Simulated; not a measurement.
# Nb2O5: normal modes, part 4 of 4

Aim: for Nb2O5, relax the cell and compute the harmonic modes.

DFT r2SCAN, scalar-relativistic, plane waves, PAW. The steps go on from the part before.

## 5. The reference: the undisturbed cell on the scan's mesh

input.yaml reads:

```yaml
crystal:
  lattice:
    - [3.0452813698, -2.576233826, 0.003841286]
    - [3.0452813698, 2.576233826, 0.003841286]
    - [-2.7522754393, 0.0, 5.0637536341]
  atoms:
    - { symbol: Nb, position: [0.7696467666, 0.8487933225, 0.7055789376] }
    - { symbol: Nb, position: [0.1512066775, 0.2303532334, 0.2944210624] }
    - { symbol: O, position: [0.7182819467, 0.2817180533, 0.5] }
    - { symbol: O, position: [0.2097969003, 0.6369206274, 0.646998922] }
    - { symbol: O, position: [0.1137999751, 0.2378096391, 0.9634376994] }
    - { symbol: O, position: [0.7621903609, 0.8862000249, 0.0365623006] }
    - { symbol: O, position: [0.3630793726, 0.7902030997, 0.353001078] }
basis:
  ecutwfc: 500
kpoints:
  mp_grid: { grid: [8, 8, 6] }
hamiltonian:
  xc: r2scan
scf:
  occupations: { method: gaussian, width: 0.05 }
output:
  forces: true
  stress: true
  eigenvalues: true
```

The run is started by

```
dft run input.yaml --threads 2 --pin off --max-ram 5120MiB --backend cpu --events-out ev --progress --plain --runs-dir out
```

The log of the run:

```text
Warning: RAYON_NUM_THREADS=2 ignored (pool sized by the plan → 2); use --threads N
Engine: dft, aarch64-unknown-linux-gnu
Pseudopotentials: kind: paw
Pseudopotential: Nb, paw, valence charge 13, recommended cutoff 500 eV (meta_gga), Nb.paw
Pseudopotential: O, paw, valence charge 6, recommended cutoff 500 eV (meta_gga), O.paw
Functional definition: r2SCAN
  parameter k0 = 0.174
  parameter k1 = 0.065
  parameter a1 = 4.9479
  exchange = r2scan_x(k0 = k0, k1 = k1, a1 = a1)
  correlation = r2scan_c
Crystal: 7 atoms, lattice volume = 79.508 Å³
Basis set: ecut = 500 eV, 2031 PW (Γ), exchange–correlation on 120×120×180 points (64 copies of the dense FFT grid, shifted against one another)
Bands: 35, of which v1, the nominal top of the filled ones, is band 28 counted from 1 (27 counted from 0)
Symmetry: 2 space group operations
Space group: C2 (ITA 5), of the structure as read, at distance tolerance 4.3e-5 Å
k-points: 114 of 384 (time reversal used)
Non-local potential: Nb, projectors of the file, l = 0: 3, l = 1: 2, l = 2: 2, l = 3: 1
Non-local potential: O, projectors of the file, l = 0: 2, l = 1: 2, l = 2: 1
PAW form: soft (Blöchl's): semilocal exchange-correlation on the pseudo side does not see the compensation charge
PAW frozen core: Nb, regenerated for the run's functional (the file was generated under x = pbe(κ = 0.804, μ = 0.2195149727645171), c = pbe(β = 0.06672455060314922))
PAW frozen core: O, regenerated for the run's functional (the file was generated under x = pbe(κ = 0.804, μ = 0.2195149727645171), c = pbe(β = 0.06672455060314922))
PAW one-centre angular grid: Nb, 590 points (default); XC on 160 Gauss nodes
PAW one-centre angular grid: O, 302 points (default); XC on 160 Gauss nodes
Initial density: superposition of atomic densities (neutral atoms: chi_scale 0, normalization atom), corrected by the library's trained network
Initial wavefunctions: pseudopotential atomic-orbital guess
Functional: x = r2scan, c = r2scan; τ floored in thin density (d = 2e-4 eV/Å³)
SCF iter   1: F=—  HF=-11974.879016 eV  |F-HF|=—  |Δ(HF+E_count)|=         —  Δρ=2.09e-2  dr2=4.26e-1  dr2_τ=5.34e-1  ethr=1.77e-3  ⟨swp⟩=6.1  Hψ=16193  notcnv=0
preconditioner: auto → Resta (q_TF=auto, 2.573 Å⁻¹)  ε∞=6.2  [insulator: Δε(μ)=2.625 eV  Ē_g=11.534 eV  σ=0.050 eV  W_gap=1.00  n_scr=28 (ndim 8)  ℏωp=26.3 eV  f_vac=0.053  D(μ)=0.00/eV (n_scr^D=0)  ε∞_Penn≈6.2]
SCF iter   2: F=—  HF=-11974.918036 eV  |F-HF|=—  |Δ(HF+E_count)|=   3.90e-2  Δρ=9.52e-3  dr2=2.41e-2  dr2_τ=2.66e-2  ethr=7.60e-4  ⟨swp⟩=3.0  Hψ=7755  notcnv=0  defer=225
SCF iter   3: F=—  HF=-11974.918566 eV  |F-HF|=—  |Δ(HF+E_count)|=   5.31e-4  Δρ=4.24e-3  dr2=6.49e-3  dr2_τ=6.43e-4  ethr=4.30e-5  ⟨swp⟩=2.0  Hψ=6611  notcnv=0  defer=111
automatic band count: iteration 3 solves 34 bands in place of 35: the levels show a gap, and the empty bands left out lie too high to hold charge; the band table lists the bands solved (type scf.n_extra_bands for more)
SCF iter   4: F=—  HF=-11974.919097 eV  |F-HF|=—  |Δ(HF+E_count)|=   5.31e-4  Δρ=1.24e-3  dr2=5.06e-4  dr2_τ=7.05e-5  ethr=1.16e-5  ⟨swp⟩=2.9  Hψ=7204  notcnv=0  defer=111
SCF iter   5: F=—  HF=-11974.919225 eV  |F-HF|=—  |Δ(HF+E_count)|=   1.28e-4  Δρ=3.64e-4  dr2=9.75e-5  dr2_τ=1.22e-5  ethr=9.03e-7  ⟨swp⟩=2.0  Hψ=5765  notcnv=0  defer=111
SCF iter   6: F=—  HF=-11974.919217 eV  |F-HF|=—  |Δ(HF+E_count)|=   7.82e-6  Δρ=8.84e-5  dr2=7.69e-6  dr2_τ=6.75e-7  ethr=1.74e-7  ⟨swp⟩=2.0  Hψ=5420  notcnv=0  defer=111
SCF iter   7: F=—  HF=-11974.919219 eV  |F-HF|=—  |Δ(HF+E_count)|=   1.81e-6  Δρ=3.33e-5  dr2=9.42e-7  dr2_τ=1.07e-7  ethr=1.37e-8  ⟨swp⟩=2.5  Hψ=6350  notcnv=0  defer=111
SCF iter   8: F=—  HF=-11974.919219 eV  |F-HF|=—  |Δ(HF+E_count)|=   3.29e-8  Δρ=1.49e-5  dr2=1.70e-7  dr2_τ=1.92e-8  ethr=1.68e-9  ⟨swp⟩=2.0  Hψ=5736  notcnv=0  defer=111
SCF iter   9: F=-11974.919219 eV  HF=-11974.919219 eV  |F-HF|=5.09e-9  |Δ(HF+E_count)|=   1.92e-8  Δρ=4.62e-6  dr2=1.49e-8  dr2_τ=2.17e-9  ethr=1.79e-10  ⟨swp⟩=8.1  Hψ=14364  notcnv=0
SCF 1 converged in 9 iterations: F = -11974.919219 eV  dr2 = 1.49e-8
SCF converged after 9 iterations
Free energy (F): -11974.919219 eV
Harris-Foulkes:  -11974.919219 eV  (|F-HF|=5.09e-9)
Internal energy: -11974.919219 eV  (E = F + TS)
E sigma→0 (E₀):  -11974.919219 eV
Fermi energy:    10.928809 eV
--- Per-component energies (eV) ---
  E_band       = -347.734837
  E_kinetic    = 1666.606431
  E_local      = -3599.445799  (includes V_loc(G=0)·N_el)
  E_nonlocal   = 466.174134
  E_hartree    = 1226.453339
  E_xc         = -707.083978
  E_vxc        = -1001.886844  (∫ρ·V_xc dr)
  E_paw        = -6976.069879  (= ΣΔE_a)
  E_vpaw       = -395.221149  (= ΣTr[D̂ρ^β])
  E_aug_tail   = 0.005075  (compensation charges beyond the density's cutoff)
  E_vtau       = 63.126892  (kinetic-family band-sum trace: ∫τ·v_τ [+ j·A + Jᵃ·Aᵃ] dr)
  E_ewald      = -4051.013976
  E_core_change = -0.544566  (= ΣΔE_core)
  E_smearing   = -0.000000  (= −TS)
  E_closure    = 0.000000  (closes the sum)
  Σ components = -11974.919219   (vs F -11974.919219, Δ=0.00e0)
--- Forces (eV/Å), atoms counted from 1 ---
  atom   1  Nb    -0.00178382     0.00167477     0.00481798
  atom   2  Nb     0.00178382     0.00167477    -0.00481798
  atom   3  O      0.00000000     0.00087747     0.00000000
  atom   4  O      0.00141914    -0.00217537    -0.00031941
  atom   5  O     -0.00365212     0.00001048    -0.00065966
  atom   6  O      0.00365212     0.00001048     0.00065966
  atom   7  O     -0.00141914    -0.00217537     0.00031941
  max |Σ_I F_I| component: 1.03e-4 eV/Å
--- Stress (GPa, compression-positive) ---
       -0.003625       0.000000       0.009958
        0.000000      -0.003233       0.000000
        0.009960       0.000000      -0.031218
  P = ⅓ Tr σ = -0.0127 GPa (-0.127 kbar)
--- Band table (eV; the first three rows and the last of 114) ---
  k-point 0: bands = ["-47.3404", "-47.2733", "-23.1800", "-22.8598", "-22.6714", "-22.6561", "-22.5631", "-22.4334", "-10.0154", "-8.2152", "-8.1736", "-7.7760", "-7.7304", "3.7731", "4.0885", "4.4684", "4.8780", "5.9402", "5.9776", "6.1737", "6.8255", "6.9428", "7.2459", "7.7495", "7.9496", "8.2830", "8.6785", "9.7763", "13.2178", "13.4212", "13.7319", "14.1752", "14.4057", "15.2476"]
  k-point 1: bands = ["-47.3359", "-47.2778", "-23.1444", "-22.8636", "-22.7143", "-22.6191", "-22.5630", "-22.4642", "-9.9155", "-8.2286", "-8.1988", "-7.8928", "-7.6969", "3.7869", "4.1604", "4.3400", "5.1061", "5.5402", "6.0728", "6.3292", "6.6386", "6.8580", "7.4736", "7.7750", "8.1080", "8.2287", "8.7381", "9.6679", "13.1039", "13.3520", "13.9657", "14.3462", "14.4177", "15.1033"]
  k-point 2: bands = ["-47.3237", "-47.2901", "-23.0525", "-22.8701", "-22.7695", "-22.6054", "-22.5661", "-22.5143", "-9.6706", "-8.3029", "-8.2424", "-8.1138", "-7.6457", "3.8640", "4.2082", "4.2972", "5.1390", "5.4196", "5.8800", "6.2127", "6.7208", "7.0226", "7.8081", "7.8284", "8.0052", "8.3447", "8.7959", "9.3565", "13.2508", "13.4282", "13.8485", "14.3808", "14.6913", "15.0087"]
  k-point 113: bands = ["-47.3265", "-47.2796", "-23.1078", "-22.9724", "-22.7860", "-22.6670", "-22.5505", "-22.5397", "-8.6290", "-8.3923", "-8.3327", "-8.1085", "-7.6894", "4.0943", "4.1333", "4.5589", "4.5652", "5.2955", "5.9299", "6.1338", "6.4773", "7.0895", "7.7718", "7.9345", "7.9523", "8.5480", "9.1388", "9.4503", "12.3957", "12.8050", "13.1963", "13.7990", "14.5222", "15.3414"]
```

Wall time 29 s (2 threads of Arm Neoverse V2, shared host); peak memory 0.64 GiB.

The reference gives a free energy of -11974.9192 eV, pressure -0.01 GPa, largest force 0.005 eV/Å and gap on the mesh 2.31 eV.

## 6. Harmonic modes of this cell

Edit input.yaml of step 5 so:

```diff
@@ -22,4 +22,8 @@
 output:
-  forces: true
-  stress: true
   eigenvalues: true
+phonons:
+  method: fd
+  supercell: [1, 1, 1]
+  amplitude: 0.02
+  eigenvectors: true
+  dielectric: false
```

The run is started by

```
dft run input.yaml --threads 2 --pin off --max-ram 5120MiB --backend cpu --events-out ev --progress --plain --runs-dir out
```

The log of the run:

```text
Warning: RAYON_NUM_THREADS=2 ignored (pool sized by the plan → 2); use --threads N
Engine: dft, aarch64-unknown-linux-gnu
Pseudopotentials: kind: paw
Pseudopotential: Nb, paw, valence charge 13, recommended cutoff 500 eV (meta_gga), Nb.paw
Pseudopotential: O, paw, valence charge 6, recommended cutoff 500 eV (meta_gga), O.paw
Functional definition: r2SCAN
  parameter k0 = 0.174
  parameter k1 = 0.065
  parameter a1 = 4.9479
  exchange = r2scan_x(k0 = k0, k1 = k1, a1 = a1)
  correlation = r2scan_c
Crystal: 7 atoms, lattice volume = 79.508 Å³
Basis set: ecut = 500 eV, 2031 PW (Γ), exchange–correlation on 180×180×270 points (216 copies of the dense FFT grid, shifted against one another)
Bands: 35, of which v1, the nominal top of the filled ones, is band 28 counted from 1 (27 counted from 0)
Symmetry: 2 space group operations
k-points: 114 of 384 (time reversal used)
Non-local potential: Nb, projectors of the file, l = 0: 3, l = 1: 2, l = 2: 2, l = 3: 1
Non-local potential: O, projectors of the file, l = 0: 2, l = 1: 2, l = 2: 1
PAW form: soft (Blöchl's): semilocal exchange-correlation on the pseudo side does not see the compensation charge
PAW frozen core: Nb, regenerated for the run's functional (the file was generated under x = pbe(κ = 0.804, μ = 0.2195149727645171), c = pbe(β = 0.06672455060314922))
PAW frozen core: O, regenerated for the run's functional (the file was generated under x = pbe(κ = 0.804, μ = 0.2195149727645171), c = pbe(β = 0.06672455060314922))
PAW one-centre angular grid: Nb, 590 points (default); XC on 160 Gauss nodes
PAW one-centre angular grid: O, 302 points (default); XC on 160 Gauss nodes
Initial density: superposition of atomic densities (neutral atoms: chi_scale 0, normalization atom), corrected by the library's trained network
Initial wavefunctions: pseudopotential atomic-orbital guess
Functional: x = r2scan, c = r2scan; τ floored in thin density (d = 2e-4 eV/Å³)
SCF iter   1: F=—  HF=-11974.879025 eV  |F-HF|=—  |Δ(HF+E_count)|=         —  Δρ=2.09e-2  dr2=4.26e-1  dr2_τ=5.34e-1  ethr=1.77e-3  ⟨swp⟩=6.1  Hψ=16193  notcnv=0
preconditioner: auto → Resta (q_TF=auto, 2.573 Å⁻¹)  ε∞=6.2  [insulator: Δε(μ)=2.625 eV  Ē_g=11.534 eV  σ=0.050 eV  W_gap=1.00  n_scr=28 (ndim 8)  ℏωp=26.3 eV  f_vac=0.053  D(μ)=0.00/eV (n_scr^D=0)  ε∞_Penn≈6.2]
SCF iter   2: F=—  HF=-11974.918044 eV  |F-HF|=—  |Δ(HF+E_count)|=   3.90e-2  Δρ=9.52e-3  dr2=2.41e-2  dr2_τ=2.66e-2  ethr=7.60e-4  ⟨swp⟩=3.0  Hψ=7755  notcnv=0  defer=225
SCF iter   3: F=—  HF=-11974.918575 eV  |F-HF|=—  |Δ(HF+E_count)|=   5.31e-4  Δρ=4.24e-3  dr2=6.49e-3  dr2_τ=6.43e-4  ethr=4.30e-5  ⟨swp⟩=2.0  Hψ=6611  notcnv=0  defer=225
SCF iter   4: F=—  HF=-11974.919106 eV  |F-HF|=—  |Δ(HF+E_count)|=   5.31e-4  Δρ=1.24e-3  dr2=5.06e-4  dr2_τ=7.05e-5  ethr=1.16e-5  ⟨swp⟩=2.9  Hψ=7204  notcnv=0  defer=225
SCF iter   5: F=—  HF=-11974.919233 eV  |F-HF|=—  |Δ(HF+E_count)|=   1.27e-4  Δρ=3.64e-4  dr2=9.73e-5  dr2_τ=1.22e-5  ethr=9.04e-7  ⟨swp⟩=2.0  Hψ=5765  notcnv=0  defer=225
SCF iter   6: F=—  HF=-11974.919225 eV  |F-HF|=—  |Δ(HF+E_count)|=   8.35e-6  Δρ=8.83e-5  dr2=7.68e-6  dr2_τ=6.73e-7  ethr=1.74e-7  ⟨swp⟩=2.0  Hψ=5417  notcnv=0  defer=225
SCF iter   7: F=—  HF=-11974.919227 eV  |F-HF|=—  |Δ(HF+E_count)|=   2.10e-6  Δρ=3.32e-5  dr2=9.32e-7  dr2_τ=1.05e-7  ethr=1.37e-8  ⟨swp⟩=2.4  Hψ=6299  notcnv=0  defer=225
SCF iter   8: F=—  HF=-11974.919228 eV  |F-HF|=—  |Δ(HF+E_count)|=   8.96e-7  Δρ=1.49e-5  dr2=1.69e-7  dr2_τ=1.92e-8  ethr=1.67e-9  ⟨swp⟩=2.0  Hψ=5741  notcnv=0  defer=225
SCF iter   9: F=—  HF=-11974.919228 eV  |F-HF|=—  |Δ(HF+E_count)|=   1.93e-8  Δρ=4.59e-6  dr2=1.47e-8  dr2_τ=2.12e-9  ethr=3.02e-10  ⟨swp⟩=2.0  Hψ=5921  notcnv=0  defer=225
SCF iter  10: F=—  HF=-11974.919228 eV  |F-HF|=—  |Δ(HF+E_count)|=   1.22e-9  Δρ=1.15e-6  dr2=1.18e-9  dr2_τ=4.56e-11  ethr=2.63e-11  ⟨swp⟩=2.0  Hψ=5236  notcnv=0  defer=225
[... 1 line left out ...]
SCF 1 converged in 11 iterations: F = -11974.919228 eV  dr2 = 4.32e-11
Initial density: handed on by an earlier stage of this run
Initial wavefunctions: those handed on with the density
[... 2 lines left out ...]
preconditioner: auto → Resta (q_TF=auto, 2.573 Å⁻¹)  ε∞=6.5  [insulator: Δε(μ)=2.306 eV  Ē_g=11.261 eV  σ=0.050 eV  W_gap=1.00  n_scr=28 (ndim 8)  ℏωp=26.3 eV  f_vac=0.057  D(μ)=0.00/eV (n_scr^D=0)  ε∞_Penn≈6.5]
[... 1 line left out ...]
SCF 2 converged in 2 iterations: F = -11974.919228 eV  dr2 = 1.77e-11
Symmetry: 1 space group operations
k-points: 196 of 384 (time reversal used)
[... 2 lines left out ...]
preconditioner: auto → Resta (q_TF=auto, 2.573 Å⁻¹)  ε∞=6.5  [insulator: Δε(μ)=2.296 eV  Ē_g=11.261 eV  σ=0.050 eV  W_gap=1.00  n_scr=28 (ndim 8)  ℏωp=26.3 eV  f_vac=0.057  D(μ)=0.00/eV (n_scr^D=0)  ε∞_Penn≈6.5]
[... 8 lines left out ...]
SCF 3 converged in 9 iterations: F = -11974.916688 eV  dr2 = 5.48e-11
[... 2 lines left out ...]
preconditioner: auto → Resta (q_TF=auto, 2.573 Å⁻¹)  ε∞=6.5  [insulator: Δε(μ)=2.321 eV  Ē_g=11.267 eV  σ=0.050 eV  W_gap=1.00  n_scr=28 (ndim 8)  ℏωp=26.3 eV  f_vac=0.057  D(μ)=0.00/eV (n_scr^D=0)  ε∞_Penn≈6.5]
[... 9 lines left out ...]
SCF 4 converged in 10 iterations: F = -11974.917025 eV  dr2 = 1.26e-11
[... 2 lines left out ...]
preconditioner: auto → Resta (q_TF=auto, 2.573 Å⁻¹)  ε∞=6.5  [insulator: Δε(μ)=2.291 eV  Ē_g=11.256 eV  σ=0.050 eV  W_gap=1.00  n_scr=28 (ndim 8)  ℏωp=26.3 eV  f_vac=0.057  D(μ)=0.00/eV (n_scr^D=0)  ε∞_Penn≈6.5]
[... 6 lines left out ...]
SCF 5 converged in 7 iterations: F = -11974.917034 eV  dr2 = 2.50e-11
[... 2 lines left out ...]
preconditioner: auto → Resta (q_TF=auto, 2.573 Å⁻¹)  ε∞=6.5  [insulator: Δε(μ)=2.294 eV  Ē_g=11.234 eV  σ=0.050 eV  W_gap=1.00  n_scr=28 (ndim 8)  ℏωp=26.3 eV  f_vac=0.057  D(μ)=0.00/eV (n_scr^D=0)  ε∞_Penn≈6.5]
[... 9 lines left out ...]
SCF 6 converged in 10 iterations: F = -11974.915002 eV  dr2 = 1.22e-11
[... 2 lines left out ...]
preconditioner: auto → Resta (q_TF=auto, 2.573 Å⁻¹)  ε∞=6.5  [insulator: Δε(μ)=2.306 eV  Ē_g=11.281 eV  σ=0.050 eV  W_gap=1.00  n_scr=28 (ndim 8)  ℏωp=26.3 eV  f_vac=0.058  D(μ)=0.00/eV (n_scr^D=0)  ε∞_Penn≈6.5]
[... 6 lines left out ...]
SCF 7 converged in 7 iterations: F = -11974.915036 eV  dr2 = 7.32e-11
[... 2 lines left out ...]
preconditioner: auto → Resta (q_TF=auto, 2.573 Å⁻¹)  ε∞=6.5  [insulator: Δε(μ)=2.308 eV  Ē_g=11.259 eV  σ=0.050 eV  W_gap=1.00  n_scr=28 (ndim 8)  ℏωp=26.3 eV  f_vac=0.057  D(μ)=0.00/eV (n_scr^D=0)  ε∞_Penn≈6.5]
[... 8 lines left out ...]
SCF 8 converged in 9 iterations: F = -11974.918036 eV  dr2 = 8.77e-11
[... 2 lines left out ...]
preconditioner: auto → Resta (q_TF=auto, 2.573 Å⁻¹)  ε∞=6.5  [insulator: Δε(μ)=2.296 eV  Ē_g=11.263 eV  σ=0.050 eV  W_gap=1.00  n_scr=28 (ndim 8)  ℏωp=26.3 eV  f_vac=0.057  D(μ)=0.00/eV (n_scr^D=0)  ε∞_Penn≈6.5]
[... 6 lines left out ...]
SCF 9 converged in 7 iterations: F = -11974.918035 eV  dr2 = 4.84e-11
[... 2 lines left out ...]
preconditioner: auto → Resta (q_TF=auto, 2.573 Å⁻¹)  ε∞=6.5  [insulator: Δε(μ)=2.291 eV  Ē_g=11.275 eV  σ=0.050 eV  W_gap=1.00  n_scr=28 (ndim 8)  ℏωp=26.3 eV  f_vac=0.057  D(μ)=0.00/eV (n_scr^D=0)  ε∞_Penn≈6.5]
[... 10 lines left out ...]
SCF 10 converged in 11 iterations: F = -11974.915206 eV  dr2 = 2.24e-11
[... 1 line left out ...]
SCF iter   1: F=—  HF=-11974.915373 eV  |F-HF|=—  |Δ(HF+E_count)|=         —  Δρ=1.55e-4  dr2=1.43e-5  dr2_τ=1.63e-4  ethr=5.39e-8  ⟨swp⟩=2.6  Hψ=31974  notcnv=0  defer=393
preconditioner: auto → Resta (q_TF=auto, 2.573 Å⁻¹)  ε∞=6.5  [insulator: Δε(μ)=2.286 eV  Ē_g=11.246 eV  σ=0.050 eV  W_gap=1.00  n_scr=28 (ndim 8)  ℏωp=26.3 eV  f_vac=0.057  D(μ)=0.00/eV (n_scr^D=0)  ε∞_Penn≈6.5]
SCF iter   2: F=—  HF=-11974.915385 eV  |F-HF|=—  |Δ(HF+E_count)|=   1.20e-5  Δρ=8.81e-5  dr2=2.10e-6  dr2_τ=1.13e-6  ethr=2.55e-8  ⟨swp⟩=2.0  Hψ=10216  notcnv=0  defer=393
SCF iter   3: F=—  HF=-11974.915386 eV  |F-HF|=—  |Δ(HF+E_count)|=   1.02e-6  Δρ=4.47e-5  dr2=4.97e-7  dr2_τ=8.55e-8  ethr=3.74e-9  ⟨swp⟩=2.0  Hψ=9818  notcnv=0  defer=393
SCF iter   4: F=—  HF=-11974.915386 eV  |F-HF|=—  |Δ(HF+E_count)|=   1.33e-7  Δρ=7.19e-6  dr2=5.37e-8  dr2_τ=4.18e-9  ethr=8.87e-10  ⟨swp⟩=2.0  Hψ=9728  notcnv=0  defer=393
SCF iter   5: F=—  HF=-11974.915386 eV  |F-HF|=—  |Δ(HF+E_count)|=   4.25e-9  Δρ=4.20e-6  dr2=1.30e-8  dr2_τ=1.94e-9  ethr=9.58e-11  ⟨swp⟩=2.0  Hψ=9390  notcnv=0  defer=393
SCF iter   6: F=—  HF=-11974.915386 eV  |F-HF|=—  |Δ(HF+E_count)|=  9.02e-10  Δρ=1.23e-6  dr2=1.31e-9  dr2_τ=2.06e-10  ethr=2.31e-11  ⟨swp⟩=2.0  Hψ=9924  notcnv=0  defer=393
SCF iter   7: F=—  HF=-11974.915386 eV  |F-HF|=—  |Δ(HF+E_count)|=  1.06e-10  Δρ=4.52e-7  dr2=1.78e-10  dr2_τ=1.05e-11  ethr=2.33e-12  ⟨swp⟩=2.0  Hψ=9308  notcnv=0  defer=393
SCF iter   8: F=-11974.915386 eV  HF=-11974.915386 eV  |F-HF|=2.73e-11  |Δ(HF+E_count)|=  2.73e-11  Δρ=2.36e-7  dr2=4.03e-11  dr2_τ=5.44e-12  ethr=1.00e-12  ⟨swp⟩=4.0  Hψ=22340  notcnv=0
SCF 11 converged in 8 iterations: F = -11974.915386 eV  dr2 = 4.03e-11
iter 1 solved again at ethr=2.47e-6 eV; its pass at ethr=3.10e-3 eV (dr2=1.38e-3 eV) is discarded
SCF iter   1: F=—  HF=-11974.916481 eV  |F-HF|=—  |Δ(HF+E_count)|=         —  Δρ=1.49e-3  dr2=1.30e-3  dr2_τ=1.94e-4  ethr=2.47e-6  ⟨swp⟩=2.3  Hψ=40426  notcnv=0  defer=325
preconditioner: auto → Resta (q_TF=auto, 2.573 Å⁻¹)  ε∞=6.5  [insulator: Δε(μ)=2.315 eV  Ē_g=11.261 eV  σ=0.050 eV  W_gap=1.00  n_scr=28 (ndim 8)  ℏωp=26.3 eV  f_vac=0.058  D(μ)=0.00/eV (n_scr^D=0)  ε∞_Penn≈6.5]
Step cancelled. What follows is not a result of the run: it is the report of the last solve that finished, which converged after 8 SCF iterations.
Free energy (F): -11974.915386 eV
Harris-Foulkes:  -11974.915386 eV  (|F-HF|=2.73e-11)
Internal energy: -11974.915386 eV  (E = F + TS)
E sigma→0 (E₀):  -11974.915386 eV
Fermi energy:    10.923649 eV
--- Per-component energies (eV) ---
  E_band       = -347.648966
  E_kinetic    = 1666.327282
  E_local      = -3596.885176  (includes V_loc(G=0)·N_el)
  E_nonlocal   = 466.119792
  E_hartree    = 1225.308396
  E_xc         = -707.027950
  E_vxc        = -1001.800840  (∫ρ·V_xc dr)
  E_paw        = -6976.018077  (= ΣΔE_a)
  E_vpaw       = -395.151399  (= ΣTr[D̂ρ^β])
  E_aug_tail   = 0.005063  (compensation charges beyond the density's cutoff)
  E_vtau       = 63.119583  (kinetic-family band-sum trace: ∫τ·v_τ [+ j·A + Jᵃ·Aᵃ] dr)
  E_ewald      = -4052.200151
  E_core_change = -0.544566  (= ΣΔE_core)
  E_smearing   = -0.000000  (= −TS)
  E_closure    = -0.000000  (closes the sum)
  Σ components = -11974.915386   (vs F -11974.915386, Δ=0.00e0)
--- Forces (eV/Å), atoms counted from 1 ---
  atom   1  Nb    -0.01022911     0.02956058     0.00771617
  atom   2  Nb     0.08710288     0.00404893    -0.21586153
  atom   3  O      0.00041756     0.00724956    -0.08381349
  atom   4  O     -0.01058974    -0.09418784    -0.08763564
  atom   5  O     -0.07615944     0.00873154     0.38112116
  atom   6  O      0.02410848     0.00059463     0.06822719
  atom   7  O     -0.01465115     0.04399910    -0.06975286
  max |Σ_I F_I| component: 3.50e-6 eV/Å
End of that report.
Error: SIGTERM received: cancelled by the caller after 1 completed SCF iterations
```

Wall time 8.7 min (2 threads of Arm Neoverse V2, shared host).

The run hit its time limit, so its numbers aren't used.

## 7. What came out

The summary covers parts 1 to 4. Changes of volume or cell count from the first structure of part 1.

| quantity | value |
| --- | --- |
| relaxed cell (conventional) | a = 6.091 Å, b = 5.152 Å, c = 5.763 Å, α = 90.00°, β = 118.45°, γ = 90.00° |
| space group (0.01 Å) | C2 (No. 5) |
| volume | 11.36 Å³/atom |
| formation energy (elements from runs with the same settings, not shown) | -2.53 eV/atom |
| zone-centre modes of this cell by finite displacements | timeout |

**Reading.** The cell shrank by 4.6 % in volume on relaxing. This part did not finish, so it gives no result.
